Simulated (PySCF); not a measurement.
**SnP: the SCF solver's settings**

Aim: find out which solver settings change the answer for SnP.

The runs use PySCF 2.14.0; method and basis as typed in the scripts.

5 further runs of the same task are left out: 1 for a known fault of the program, 4 that didn't finish.

### 1 Where the work starts

SnP: 2 atoms, charge 0, spin multiplicity 2.

Bond lengths: Sn1–P2 2.415 Å.

### 2 The run that the others are compared with

Input file input.py:

```python
from pyscf import gto, dft, tdscf

mol = gto.M(
    atom='Sn 0 0 0; P 0 0 2.415',
    basis='sbkjc',
    ecp={'Sn': 'sbkjc', 'P': 'sbkjc'},
    charge=0,
    spin=1,
    verbose=4,
)
mf = dft.UKS(mol, xc='camb3lyp')
mf.kernel()
td = tdscf.TDA(mf)
td.nstates = 3
td.kernel()
td.analyze(verbose=3)
mf.dip_moment()
print('orbital energies (hartree):', [e[max(0, n-3):n+3].round(4) for e, n in zip(mf.mo_energy, mol.nelec)])
```

Command:

```console
> OMP_NUM_THREADS=1 python input.py
```

Its log is not repeated here.

Base result: E(SCF) = -9.834499 Eh, 14 cycles, ⟨S²⟩ = 0.860, μ = 2.73 D, excitations 0.41, 1.71, 2.08 eV.

The bond length is a typed value, not an optimised one.

### 3 Second-order solver on

Run 1 changes second-order solver: off → on.

input.py: that of step 2 with these lines changed.

```diff
@@ -11,2 +11,3 @@
 mf = dft.UKS(mol, xc='camb3lyp')
+mf = mf.newton()
 mf.kernel()
```

Command:

```console
> OMP_NUM_THREADS=1 python input.py
```

Log:

```text
PySCF version 2.14.0

[INPUT] verbose = 4
[INPUT] num. atoms = 2
[INPUT] num. electrons = 9
[INPUT] charge = 0
[INPUT] spin (= nelec alpha-beta = 2S) = 1
[INPUT] symmetry False subgroup None
[INPUT] Mole.unit = angstrom
[INPUT] Symbol           X                Y                Z      unit          X                Y                Z       unit  Magmom
[INPUT]  1 Sn     0.000000000000   0.000000000000   0.000000000000 AA    0.000000000000   0.000000000000   0.000000000000 Bohr   0.0
[INPUT]  2 P      0.000000000000   0.000000000000   2.415000000000 AA    0.000000000000   0.000000000000   4.563688590825 Bohr   0.0

nuclear repulsion = 4.38241996621118
number of shells = 8
number of NR pGTOs = 36
number of NR cGTOs = 16
basis = sbkjc
ecp = {'Sn': 'sbkjc', 'P': 'sbkjc'}

******** <class 'pyscf.soscf.newton_ah.SecondOrderUKS'> ********
method = SecondOrderUKS
initial guess = minao
damping factor = 0
level_shift factor = 0
DIIS = <class 'pyscf.scf.diis.CDIIS'>
diis_start_cycle = 1
diis_space = 8
diis_damp = 0
SCF conv_tol = 1e-09
SCF conv_tol_grad = None
SCF max_cycles = 50
direct_scf = True
direct_scf_tol = 1e-13
number electrons alpha = 5  beta = 4
XC library pyscf.dft.libxc version 7.0.0
    S. Lehtola, C. Steigemann, M. J.T. Oliveira, and M. A.L. Marques.,  SoftwareX 7, 1–5 (2018)
XC functionals = camb3lyp
    T. Yanai, D. P. Tew, and N. C. Handy.,  Chem. Phys. Lett. 393, 51 (2004)
radial grids:
    Treutler-Ahlrichs [JCP 102, 346 (1995); DOI:10.1063/1.469408] (M4) radial grids

becke partition: Becke, JCP 88, 2547 (1988); DOI:10.1063/1.454033
pruning grids: <function nwchem_prune>
grids dens level: 3
symmetrized grids: False
atomic radii adjust function: <function treutler_atomic_radii_adjust>
small_rho_cutoff = 0
******** <class 'pyscf.dft.uks.UKS'> Newton solver flags ********
SCF tol = 1e-09
conv_tol_grad = None
max. SCF cycles = 50
direct_scf = True
direct_scf_tol = 1e-13
max_cycle_inner = 12
max_stepsize = 0.05
ah_start_tol = 1e+09
ah_level_shift = 0
ah_conv_tol = 1e-12
ah_lindep = 1e-14
ah_start_cycle = 1
ah_max_cycle = 40
ah_grad_trust_region = 2.5
kf_interval = 4
kf_trust_region = 5
canonicalization = True
Set conv_tol_grad to 3.16228e-05
tot grids = 41144
[... the frontier-level lines of each cycle are left out ...]

Initial guess E= -9.81590375904631  |g|= 0.112875
macro= 0  E= -9.8342132725927  delta_E= -0.0183095  |g|= 0.00910421  3 KF 10 JK
macro= 1  E= -9.83443188548399  delta_E= -0.000218613  |g|= 0.00452547  2 KF 7 JK
macro= 2  E= -9.83449915158508  delta_E= -6.72661e-05  |g|= 0.000426739  2 KF 8 JK
macro= 3  E= -9.83449917533223  delta_E= -2.37472e-08  |g|= 3.27262e-05  1 KF 6 JK
macro= 4  E= -9.83449917533225  delta_E= -1.42109e-14  |g|= 1.02799e-05  1 KF 2 JK
Canonicalize SCF orbitals
macro X = 5  E=-9.83449917533225  |g|= 1.02799e-05  total 10 KF 39 JK
converged SCF energy = -9.83449917533225  <S^2> = 0.85984359  2S+1 = 2.1069823

******** <class 'pyscf.tdscf.uks.TDA'> for <class 'pyscf.dft.uks.UKS'> ********
nstates = 3
deg_eia_thresh = 1.000e-03
wfnsym = None
conv_tol = 1e-05
eigh lindep = 1e-12
eigh level_shift = 0
eigh max_cycle = 100

Excitation energies (eV)
[0.40935088 1.70599103 2.07956698]

** Excitation energies and oscillator strengths **
Excited State   1:      0.40935 eV   3028.80 nm  f=0.0018
Excited State   2:      1.70599 eV    726.76 nm  f=0.0053
Excited State   3:      2.07957 eV    596.20 nm  f=0.0030
Dipole moment(X, Y, Z, Debye):  0.00000,  0.00000, -2.72891
orbital energies (hartree): [array([-0.3061, -0.2871, -0.2845, -0.0716, -0.0554,  0.0329]), array([-0.4636, -0.2769, -0.2589, -0.1205, -0.0524, -0.0284])]
```

Run time: 9.7 s. Hardware: 1 thread of Arm Neoverse N1, shared host; peak memory 0.19 GiB.

This run: E(SCF) = -9.834499 Eh (no change), 5 macro-iterations, ⟨S²⟩ = 0.860, μ = 2.73 D, excitations 0.41, 1.71, 2.08 eV.

Spectrum from the printed roots.

```json
{"excitation energy (eV)": "0.41", "relative intensity": "34"}
{"excitation energy (eV)": "1.71", "relative intensity": "100"}
{"excitation energy (eV)": "2.08", "relative intensity": "57"}
```

### 4 Convergence threshold 1e-07 hartree

Run 2 changes convergence threshold: default → 1e-07 hartree.

input.py: that of step 2 with these lines changed.

```diff
@@ -11,2 +11,3 @@
 mf = dft.UKS(mol, xc='camb3lyp')
+mf.conv_tol = 1e-07
 mf.kernel()
```

Command:

```console
> OMP_NUM_THREADS=1 python input.py
```

Log:

```text
PySCF version 2.14.0

[INPUT] verbose = 4
[INPUT] num. atoms = 2
[INPUT] num. electrons = 9
[INPUT] charge = 0
[INPUT] spin (= nelec alpha-beta = 2S) = 1
[INPUT] symmetry False subgroup None
[INPUT] Mole.unit = angstrom
[INPUT] Symbol           X                Y                Z      unit          X                Y                Z       unit  Magmom
[INPUT]  1 Sn     0.000000000000   0.000000000000   0.000000000000 AA    0.000000000000   0.000000000000   0.000000000000 Bohr   0.0
[INPUT]  2 P      0.000000000000   0.000000000000   2.415000000000 AA    0.000000000000   0.000000000000   4.563688590825 Bohr   0.0

nuclear repulsion = 4.38241996621118
number of shells = 8
number of NR pGTOs = 36
number of NR cGTOs = 16
basis = sbkjc
ecp = {'Sn': 'sbkjc', 'P': 'sbkjc'}

******** <class 'pyscf.dft.uks.UKS'> ********
method = UKS
initial guess = minao
damping factor = 0
level_shift factor = 0
DIIS = <class 'pyscf.scf.diis.CDIIS'>
diis_start_cycle = 1
diis_space = 8
diis_damp = 0
SCF conv_tol = 1e-07
SCF conv_tol_grad = None
SCF max_cycles = 50
direct_scf = True
direct_scf_tol = 1e-13
number electrons alpha = 5  beta = 4
XC library pyscf.dft.libxc version 7.0.0
    S. Lehtola, C. Steigemann, M. J.T. Oliveira, and M. A.L. Marques.,  SoftwareX 7, 1–5 (2018)
XC functionals = camb3lyp
    T. Yanai, D. P. Tew, and N. C. Handy.,  Chem. Phys. Lett. 393, 51 (2004)
radial grids:
    Treutler-Ahlrichs [JCP 102, 346 (1995); DOI:10.1063/1.469408] (M4) radial grids

becke partition: Becke, JCP 88, 2547 (1988); DOI:10.1063/1.454033
pruning grids: <function nwchem_prune>
grids dens level: 3
symmetrized grids: False
atomic radii adjust function: <function treutler_atomic_radii_adjust>
small_rho_cutoff = 0
Set gradient conv threshold to 0.000316228
tot grids = 41144
init E= -9.30162944583105
[... the frontier-level lines of each cycle are left out ...]

cycle= 1 E= -9.81590375904631  delta_E= -0.514  |g|= 0.113  |ddm|= 1.63
cycle= 2 E= -9.8185219664965  delta_E= -0.00262  |g|= 0.116  |ddm|= 0.393
cycle= 3 E= -9.83229936300269  delta_E= -0.0138  |g|= 0.029  |ddm|= 0.231
cycle= 4 E= -9.83352023896352  delta_E= -0.00122  |g|= 0.00616  |ddm|= 0.0564
cycle= 5 E= -9.83376723359766  delta_E= -0.000247  |g|= 0.00366  |ddm|= 0.0308
cycle= 6 E= -9.83401777994279  delta_E= -0.000251  |g|= 0.00271  |ddm|= 0.047
cycle= 7 E= -9.83412799340448  delta_E= -0.00011  |g|= 0.00229  |ddm|= 0.0239
cycle= 8 E= -9.83445999484691  delta_E= -0.000332  |g|= 0.00159  |ddm|= 0.107
cycle= 9 E= -9.83449905420273  delta_E= -3.91e-05  |g|= 0.00019  |ddm|= 0.0438
cycle= 10 E= -9.8344991591729  delta_E= -1.05e-07  |g|= 2.66e-05  |ddm|= 0.00165
cycle= 11 E= -9.83449916978206  delta_E= -1.06e-08  |g|= 2.2e-05  |ddm|= 0.00132
Extra cycle  E= -9.83449917069058  delta_E= -9.09e-10  |g|= 2.84e-05  |ddm|= 9.91e-05
converged SCF energy = -9.83449917069058  <S^2> = 0.86020303  2S+1 = 2.1073234

******** <class 'pyscf.tdscf.uks.TDA'> for <class 'pyscf.dft.uks.UKS'> ********
nstates = 3
deg_eia_thresh = 1.000e-03
wfnsym = None
conv_tol = 1e-05
eigh lindep = 1e-12
eigh level_shift = 0
eigh max_cycle = 100

Excitation energies (eV)
[0.40930909 1.70682828 2.07978006]

** Excitation energies and oscillator strengths **
Excited State   1:      0.40931 eV   3029.11 nm  f=0.0018
Excited State   2:      1.70683 eV    726.40 nm  f=0.0053
Excited State   3:      2.07978 eV    596.14 nm  f=0.0031
Dipole moment(X, Y, Z, Debye):  0.00000,  0.00000, -2.72924
orbital energies (hartree): [array([-0.3061, -0.2871, -0.2845, -0.0716, -0.0554,  0.0329]), array([-0.4636, -0.2769, -0.2589, -0.1205, -0.0524, -0.0284])]
```

It took 6 s on 1 thread of Arm Neoverse N1, shared host.

Outcome: E(SCF) = -9.834499 Eh (no change), 11 cycles, ⟨S²⟩ = 0.860, μ = 2.73 D, excitations 0.41, 1.71, 2.08 eV.

The absorption lines that the run found.

| excitation energy (eV) | relative intensity |
| --- | --- |
| 0.41 | 34 |
| 1.71 | 100 |
| 2.08 | 58 |

### 5 Damping 0.95

Run 3 changes damping: none → 0.95.

input.py: that of step 2 with these lines changed.

```diff
@@ -11,2 +11,4 @@
 mf = dft.UKS(mol, xc='camb3lyp')
+mf.damp = 0.95
+mf.diis_start_cycle = 8
 mf.kernel()
```

Command:

```console
> OMP_NUM_THREADS=1 python input.py
```

Log:

```text
PySCF version 2.14.0

[INPUT] verbose = 4
[INPUT] num. atoms = 2
[INPUT] num. electrons = 9
[INPUT] charge = 0
[INPUT] spin (= nelec alpha-beta = 2S) = 1
[INPUT] symmetry False subgroup None
[INPUT] Mole.unit = angstrom
[INPUT] Symbol           X                Y                Z      unit          X                Y                Z       unit  Magmom
[INPUT]  1 Sn     0.000000000000   0.000000000000   0.000000000000 AA    0.000000000000   0.000000000000   0.000000000000 Bohr   0.0
[INPUT]  2 P      0.000000000000   0.000000000000   2.415000000000 AA    0.000000000000   0.000000000000   4.563688590825 Bohr   0.0

nuclear repulsion = 4.38241996621118
number of shells = 8
number of NR pGTOs = 36
number of NR cGTOs = 16
basis = sbkjc
ecp = {'Sn': 'sbkjc', 'P': 'sbkjc'}

******** <class 'pyscf.dft.uks.UKS'> ********
method = UKS
initial guess = minao
damping factor = 0.95
level_shift factor = 0
DIIS = <class 'pyscf.scf.diis.CDIIS'>
diis_start_cycle = 8
diis_space = 8
diis_damp = 0
SCF conv_tol = 1e-09
SCF conv_tol_grad = None
SCF max_cycles = 50
direct_scf = True
direct_scf_tol = 1e-13
number electrons alpha = 5  beta = 4
XC library pyscf.dft.libxc version 7.0.0
    S. Lehtola, C. Steigemann, M. J.T. Oliveira, and M. A.L. Marques.,  SoftwareX 7, 1–5 (2018)
XC functionals = camb3lyp
    T. Yanai, D. P. Tew, and N. C. Handy.,  Chem. Phys. Lett. 393, 51 (2004)
radial grids:
    Treutler-Ahlrichs [JCP 102, 346 (1995); DOI:10.1063/1.469408] (M4) radial grids

becke partition: Becke, JCP 88, 2547 (1988); DOI:10.1063/1.454033
pruning grids: <function nwchem_prune>
grids dens level: 3
symmetrized grids: False
atomic radii adjust function: <function treutler_atomic_radii_adjust>
small_rho_cutoff = 0
Set gradient conv threshold to 3.16228e-05
tot grids = 41144
init E= -9.30162944583105
[... the frontier-level lines of each cycle are left out ...]

cycle= 1 E= -9.81590375904631  delta_E= -0.514  |g|= 0.113  |ddm|= 1.63
cycle= 2 E= -9.81965032724624  delta_E= -0.00375  |g|= 0.0986  |ddm|= 0.0285
cycle= 3 E= -9.82226363295981  delta_E= -0.00261  |g|= 0.0874  |ddm|= 0.0236
cycle= 4 E= -9.82417494430691  delta_E= -0.00191  |g|= 0.0784  |ddm|= 0.0202
cycle= 5 E= -9.8256278605604  delta_E= -0.00145  |g|= 0.071  |ddm|= 0.0177
cycle= 6 E= -9.82676737290312  delta_E= -0.00114  |g|= 0.0648  |ddm|= 0.0158
cycle= 7 E= -9.82768385170347  delta_E= -0.000916  |g|= 0.0595  |ddm|= 0.0143
cycle= 8 E= -9.83206923767262  delta_E= -0.00439  |g|= 0.0356  |ddm|= 0.219
cycle= 9 E= -9.83043143371004  delta_E= 0.00164  |g|= 0.0532  |ddm|= 0.139
cycle= 10 E= -9.83364299713279  delta_E= -0.00321  |g|= 0.00521  |ddm|= 0.0878
cycle= 11 E= -9.83380847860141  delta_E= -0.000165  |g|= 0.00346  |ddm|= 0.0225
cycle= 12 E= -9.83403408191118  delta_E= -0.000226  |g|= 0.00256  |ddm|= 0.0427
cycle= 13 E= -9.83416088110673  delta_E= -0.000127  |g|= 0.00222  |ddm|= 0.0285
cycle= 14 E= -9.83449020954372  delta_E= -0.000329  |g|= 0.0025  |ddm|= 0.15
cycle= 15 E= -9.83449892866006  delta_E= -8.72e-06  |g|= 0.000351  |ddm|= 0.0104
cycle= 16 E= -9.8344991669347  delta_E= -2.38e-07  |g|= 4.55e-05  |ddm|= 0.0019
cycle= 17 E= -9.83449917288999  delta_E= -5.96e-09  |g|= 1.07e-05  |ddm|= 0.000169
cycle= 18 E= -9.8344991746975  delta_E= -1.81e-09  |g|= 1.2e-05  |ddm|= 0.000537
cycle= 19 E= -9.83449917486682  delta_E= -1.69e-10  |g|= 9.4e-06  |ddm|= 0.000365
Extra cycle  E= -9.83449917490669  delta_E= -3.99e-11  |g|= 1.31e-05  |ddm|= 4.26e-05
converged SCF energy = -9.83449917490669  <S^2> = 0.85969199  2S+1 = 2.1068384

******** <class 'pyscf.tdscf.uks.TDA'> for <class 'pyscf.dft.uks.UKS'> ********
nstates = 3
deg_eia_thresh = 1.000e-03
wfnsym = None
conv_tol = 1e-05
eigh lindep = 1e-12
eigh level_shift = 0
eigh max_cycle = 100

Excitation energies (eV)
[0.40936954 1.70563514 2.0794375 ]

** Excitation energies and oscillator strengths **
Excited State   1:      0.40937 eV   3028.66 nm  f=0.0018
Excited State   2:      1.70564 eV    726.91 nm  f=0.0053
Excited State   3:      2.07944 eV    596.24 nm  f=0.0030
Dipole moment(X, Y, Z, Debye):  0.00000,  0.00000, -2.72882
orbital energies (hartree): [array([-0.3061, -0.2871, -0.2845, -0.0716, -0.0554,  0.0329]), array([-0.4636, -0.2769, -0.2589, -0.1205, -0.0524, -0.0284])]
```

Run time: 7.3 s. Hardware: 1 thread of Arm Neoverse N1, shared host.

Result: E(SCF) = -9.834499 Eh (no change), 19 cycles, ⟨S²⟩ = 0.860, μ = 2.73 D, excitations 0.41, 1.71, 2.08 eV.

The script also starts DIIS later, which adds to the count of cycles.

Spectrum from the printed roots.

```json
{"excitation energy (eV)": "0.41", "relative intensity": "34"}
{"excitation energy (eV)": "1.71", "relative intensity": "100"}
{"excitation energy (eV)": "2.08", "relative intensity": "57"}
```

### 6 Level shift 1 hartree

Run 4 changes level shift: none → 1 hartree.

input.py: that of step 2 with these lines changed.

```diff
@@ -11,2 +11,3 @@
 mf = dft.UKS(mol, xc='camb3lyp')
+mf.level_shift = 1.0
 mf.kernel()
```

Command:

```console
> OMP_NUM_THREADS=1 python input.py
```

Log:

```text
PySCF version 2.14.0

[INPUT] verbose = 4
[INPUT] num. atoms = 2
[INPUT] num. electrons = 9
[INPUT] charge = 0
[INPUT] spin (= nelec alpha-beta = 2S) = 1
[INPUT] symmetry False subgroup None
[INPUT] Mole.unit = angstrom
[INPUT] Symbol           X                Y                Z      unit          X                Y                Z       unit  Magmom
[INPUT]  1 Sn     0.000000000000   0.000000000000   0.000000000000 AA    0.000000000000   0.000000000000   0.000000000000 Bohr   0.0
[INPUT]  2 P      0.000000000000   0.000000000000   2.415000000000 AA    0.000000000000   0.000000000000   4.563688590825 Bohr   0.0

nuclear repulsion = 4.38241996621118
number of shells = 8
number of NR pGTOs = 36
number of NR cGTOs = 16
basis = sbkjc
ecp = {'Sn': 'sbkjc', 'P': 'sbkjc'}

******** <class 'pyscf.dft.uks.UKS'> ********
method = UKS
initial guess = minao
damping factor = 0
level_shift factor = 1.0
DIIS = <class 'pyscf.scf.diis.CDIIS'>
diis_start_cycle = 1
diis_space = 8
diis_damp = 0
SCF conv_tol = 1e-09
SCF conv_tol_grad = None
SCF max_cycles = 50
direct_scf = True
direct_scf_tol = 1e-13
number electrons alpha = 5  beta = 4
XC library pyscf.dft.libxc version 7.0.0
    S. Lehtola, C. Steigemann, M. J.T. Oliveira, and M. A.L. Marques.,  SoftwareX 7, 1–5 (2018)
XC functionals = camb3lyp
    T. Yanai, D. P. Tew, and N. C. Handy.,  Chem. Phys. Lett. 393, 51 (2004)
radial grids:
    Treutler-Ahlrichs [JCP 102, 346 (1995); DOI:10.1063/1.469408] (M4) radial grids

becke partition: Becke, JCP 88, 2547 (1988); DOI:10.1063/1.454033
pruning grids: <function nwchem_prune>
grids dens level: 3
symmetrized grids: False
atomic radii adjust function: <function treutler_atomic_radii_adjust>
small_rho_cutoff = 0
Set gradient conv threshold to 3.16228e-05
tot grids = 41144
init E= -9.30162944583105
[... the frontier-level lines of each cycle are left out ...]

cycle= 1 E= -9.72465223508722  delta_E= -0.423  |g|= 0.312  |ddm|= 1.46
cycle= 2 E= -9.81174397278336  delta_E= -0.0871  |g|= 0.123  |ddm|= 0.377
cycle= 3 E= -9.82344356341608  delta_E= -0.0117  |g|= 0.0777  |ddm|= 0.121
cycle= 4 E= -9.82810540092387  delta_E= -0.00466  |g|= 0.0536  |ddm|= 0.0698
cycle= 5 E= -9.83032027824457  delta_E= -0.00221  |g|= 0.0397  |ddm|= 0.0429
cycle= 6 E= -9.83162384764418  delta_E= -0.0013  |g|= 0.0295  |ddm|= 0.0301
cycle= 7 E= -9.83232818312515  delta_E= -0.000704  |g|= 0.0242  |ddm|= 0.0238
cycle= 8 E= -9.83279662729515  delta_E= -0.000468  |g|= 0.0206  |ddm|= 0.0203
cycle= 9 E= -9.83313554910258  delta_E= -0.000339  |g|= 0.0174  |ddm|= 0.0167
cycle= 10 E= -9.8333986453101  delta_E= -0.000263  |g|= 0.0146  |ddm|= 0.0158
[... 27 lines of further cycles left out ...]
cycle= 38 E= -9.83449908448771  delta_E= -3.63e-08  |g|= 0.000228  |ddm|= 0.000251
cycle= 39 E= -9.83449911270942  delta_E= -2.82e-08  |g|= 0.000185  |ddm|= 0.000152
cycle= 40 E= -9.83449913223366  delta_E= -1.95e-08  |g|= 0.000147  |ddm|= 0.000119
cycle= 41 E= -9.83449914555445  delta_E= -1.33e-08  |g|= 0.000113  |ddm|= 9.58e-05
cycle= 42 E= -9.83449915338282  delta_E= -7.83e-09  |g|= 8.9e-05  |ddm|= 6.68e-05
cycle= 43 E= -9.83449915941069  delta_E= -6.03e-09  |g|= 6.89e-05  |ddm|= 8.66e-05
cycle= 44 E= -9.83449916359392  delta_E= -4.18e-09  |g|= 5.25e-05  |ddm|= 8.72e-05
cycle= 45 E= -9.83449916630532  delta_E= -2.71e-09  |g|= 4.01e-05  |ddm|= 7.85e-05
cycle= 46 E= -9.83449916785818  delta_E= -1.55e-09  |g|= 3.12e-05  |ddm|= 5.12e-05
cycle= 47 E= -9.83449916884434  delta_E= -9.86e-10  |g|= 2.47e-05  |ddm|= 3.93e-05
Extra cycle  E= -9.83449916859143  delta_E= 2.53e-10  |g|= 3.81e-05  |ddm|= 0.000108
converged SCF energy = -9.83449916859143  <S^2> = 0.85998531  2S+1 = 2.1071168

******** <class 'pyscf.tdscf.uks.TDA'> for <class 'pyscf.dft.uks.UKS'> ********
nstates = 3
deg_eia_thresh = 1.000e-03
wfnsym = None
conv_tol = 1e-05
eigh lindep = 1e-12
eigh level_shift = 0
eigh max_cycle = 100

Excitation energies (eV)
[0.40931732 1.70617781 2.0794696 ]

** Excitation energies and oscillator strengths **
Excited State   1:      0.40932 eV   3029.05 nm  f=0.0018
Excited State   2:      1.70618 eV    726.68 nm  f=0.0053
Excited State   3:      2.07947 eV    596.23 nm  f=0.0030
Dipole moment(X, Y, Z, Debye): -0.00000,  0.00000, -2.72772
orbital energies (hartree): [array([-0.3061, -0.2871, -0.2845, -0.0716, -0.0554,  0.0329]), array([-0.4636, -0.2769, -0.2589, -0.1205, -0.0524, -0.0284])]
```

Wall time 11 s (1 thread of Arm Neoverse N1, shared host).

This run: E(SCF) = -9.834499 Eh (no change), 47 cycles, ⟨S²⟩ = 0.860, μ = 2.73 D, excitations 0.41, 1.71, 2.08 eV.

The absorption lines that the run found.

excitation energy (eV) (relative intensity): 0.41 (34), 1.71 (100), 2.08 (57)

(Continued in part 2 of 2.)
